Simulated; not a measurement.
**C2HFSe: reading failed and doubtful runs**

3 inputs were typed for C2HFSe. Each is run as it stands; the log then has to tell whether the result can be used.

Program: an electronic-structure code, Gaussian basis. Level of theory: the settings change from run to run. These are calculated values, not measurements.

## 1. The relaxed structure

The geometry comes from an earlier relaxation with PBE0-D4/def2-TZVP; it is a stationary point.

SMILES `FC1=C[Se]1`, 5 atoms, charge 0, spin multiplicity 1.

Atoms are counted from 1 here; the program's logs count them from 0.

Bond lengths: F1–C2 1.295 Å, C2–C3 1.273 Å, C2–Se4 1.914 Å, C3–Se4 2.039 Å, C3–H5 1.073 Å. Angles: F1–C2–C3 145.4°, F1–C2–Se4 138.0°, C3–C2–Se4 76.6°, C2–C3–Se4 66.0°, C2–C3–H5 155.7°, Se4–C3–H5 138.4°, C2–Se4–C3 37.4°.

## 2. Try 1

The input, in.yaml:

```yaml
crystal:
  periodic: [false, false, false]
  atoms:
    - {symbol: F, position_ang: [-0.377985, -1.480250, 1.083184]}
    - {symbol: C, position_ang: [-0.188263, -0.515764, 0.292663]}
    - {symbol: C, position_ang: [0.444290, 0.529149, -0.087121]}
    - {symbol: D, position_ang: [-1.078383, 0.171439, -1.342284]}
    - {symbol: H, position_ang: [1.286302, 1.245263, 0.037725]}
basis:
  gaussian: {orbitals: cc-pVDZ}
total_charge: 1
magnetization: {spin_polarized: true, initial_magnetization: 1}
hamiltonian: {xc: {name: r2SCANh}, dispersion: d4}
output: {forces: true}
```

Started as:

```bash
$ dft run in.yaml --threads 2 --pin off --events-out ev --progress --plain --max-ram 4352MiB
```

What it wrote:

```text
Error: YAML parse error: error: line 7 column 16: `D` is not an element symbol (H … Og, case-exact)
 --> <input>:7:16
  |
5 |     - {symbol: C, position_ang: [-0.188263, -0.515764, 0.292663]}
6 |     - {symbol: C, position_ang: [0.444290, 0.529149, -0.087121]}
7 |     - {symbol: D, position_ang: [-1.078383, 0.171439, -1.342284]}
  |                ^ `D` is not an element symbol (H … Og, case-exact)
8 |     - {symbol: H, position_ang: [1.286302, 1.245263, 0.037725]}
9 | basis:
  |
```

It took 0.05 s on 2 threads of Arm Neoverse V2, shared host.

**Diagnosis.** Refused before any calculation. An element symbol is wrong. It also asks for charge 1 and multiplicity 2, another species or state than the molecule above. Its coordinates are also moved off the relaxed structure. Cure: correct the symbol.

## 3. Try 2

The input, in.yaml:

```yaml
crystal:
  periodic: [false, false, false]
  atoms:
    - {symbol: F, position_ang: [-0.664978, -2.757861, 2.098424]}
    - {symbol: C, position_ang: [-0.418237, -0.941235, 0.477921]}
    - {symbol: C, position_ang: [0.884871, 0.977520, -0.161986]}
    - {symbol: Se, position_ang: [-2.099190, 0.258701, -2.491119]}
    - {symbol: H, position_ang: [2.392020, 2.323791, -0.001661]}
basis:
  gaussian: {orbitals: 6-31G}
magnetization: {spin_polarized: true, initial_magnetization: 0}
hamiltonian: {xc: {name: wB97X}}
scf: {lower_state_search: light}
```

The command is unchanged.

What it wrote:

```text
Functional definition: wB97X
  name "wB97X"
  cite "Chai & Head-Gordon, J. Chem. Phys. 128, 084106 (2008) doi:10.1063/1.2834918"
  cite "Becke, J. Chem. Phys. 107, 8554 (1997) doi:10.1063/1.475007"
  parameter omega = 0.3/bohr
  parameter cx = 0.157706
  parameter cx1 = 0.726479
  parameter cx2 = 1.04760
  parameter cx3 = -5.70635
  parameter cx4 = 13.2794
  parameter css1 = -4.33879
  parameter css2 = 18.2308
  parameter css3 = -31.7430
  parameter css4 = 17.2901
  parameter cos1 = 2.37031
  parameter cos2 = -11.3995
  parameter cos3 = 6.58405
  parameter cos4 = -3.78132
  # The coefficients of nought are those of the uniform gas.
  exchange = spin_sum(e_x_unif_sr(omega)*poly(b97_u_x, 1 - cx, cx1, cx2, cx3, cx4)) + cx*exact_x_sr(omega)
      + exact_x_lr(omega)
  correlation = spin_sum(e_c_pw_same_spin*poly(b97_u_same, 1, css1, css2, css3, css4))
      + integral(e_c_pw_opposite_spin*poly(b97_u_opposite, 1, cos1, cos2, cos3, cos4))
613 factors; integrals over basis functions are off by at most 7.4e-4 eV
186 factors; integrals over basis functions are off by at most 3.2e-5 eV
mean field evaluation 1: about -70090.9905 eV, gradient 4.8e1 eV
mean field evaluation 2: about -69527.7029 eV, gradient 1.9e2 eV
mean field evaluation 4: about -70022.0438 eV, gradient 9.4e1 eV
mean field evaluation 8: about -70122.4135 eV, gradient 1.3e0 eV
mean field evaluation 16: about -70124.7363 eV, gradient 6.6e0 eV
mean field evaluation 32: about -70125.7594 eV, gradient 6.3e-4 eV
mean field evaluation 64: about -70126.1314 eV, gradient 6.7e-1 eV
mean field evaluation 96: about -70125.8300 eV, gradient 1.3e-1 eV
mean field evaluation 128: about -70121.8795 eV, gradient 9.6e0 eV
mean field evaluation 160: about -70126.1034 eV, gradient 2.1e-1 eV
mean field evaluation 192: about -70125.7117 eV, gradient 2.0e0 eV
mean field evaluation 224: about -70125.3504 eV, gradient 6.3e-2 eV
mean field evaluation 256: about -70125.4501 eV, gradient 8.1e-1 eV
Error: SIGTERM received: run cancelled behind 265 evaluations of the mean field
```

It took 91 s on 2 threads of Arm Neoverse V2, shared host.

**Diagnosis.** Time ran out. The coordinates are in bohr but typed as ångström. The shortest distance is 2.03 Å (C3–H5), against 1.07 Å in the relaxed molecule. Fix: multiply the coordinates by 0.529177, or take them from the file in ångström.

## 4. Try 3

The input, in.yaml:

```yaml
crystal:
  periodic: [false, false, false]
  atoms:
    - {symbol: F, position_ang: [-0.351891, -1.459396, 1.110438]}
    - {symbol: C, position_ang: [-0.221321, -0.498080, 0.252905]}
    - {symbol: C, position_ang: [0.468253, 0.517281, -0.085719]}
    - {symbol: Se, position_ang: [-1.110843, 0.136899, -1.318243]}
    - {symbol: H, position_ang: [1.265802, 1.229697, -0.000879]}
basis:
  gaussian: {orbitals: pcseg-2}
hamiltonian: {xc: {name: HF}, dispersion: rvv10}
accuracy: high
output: {forces: true}
```

Launched as before.

What it wrote:

```text
Error: inconsistent input (hamiltonian.dispersion, hamiltonian.xc): `dispersion: rvv10` has no transferable b for PBE exchange — Sabatini et al. (2013) fitted b=6.3 to rPW86, and the PBE refits of Peng & Perdew (2017) are task-dependent (b=6.6 S22 / b=10.0 layered). Use `xc: {exchange: rpw86, correlation: pbe}` for the original rVV10 or `xc: r2scan` for the r²SCAN+rVV10 pairing
```

Wall time 0.05 s (2 threads of Arm Neoverse V2, shared host).

**Diagnosis.** Refused before any calculation. The dispersion term doesn't go with the functional. Cure: leave the dispersion key out, or pick one that has parameters for this functional.

## 5. How the tries ended

```csv
try,level,ended,cause,time
1,r2SCANh/cc-pVDZ,refused,an element symbol is wrong,0.05 s
2,wB97X/6-31G,timeout,the coordinates are in bohr but typed as ångström,91 s
3,HF/pcseg-2,refused,the dispersion term doesn't go with the functional,0.05 s
```

**Reading.** 2 refused, 1 timeout. A refusal costs no computing time.
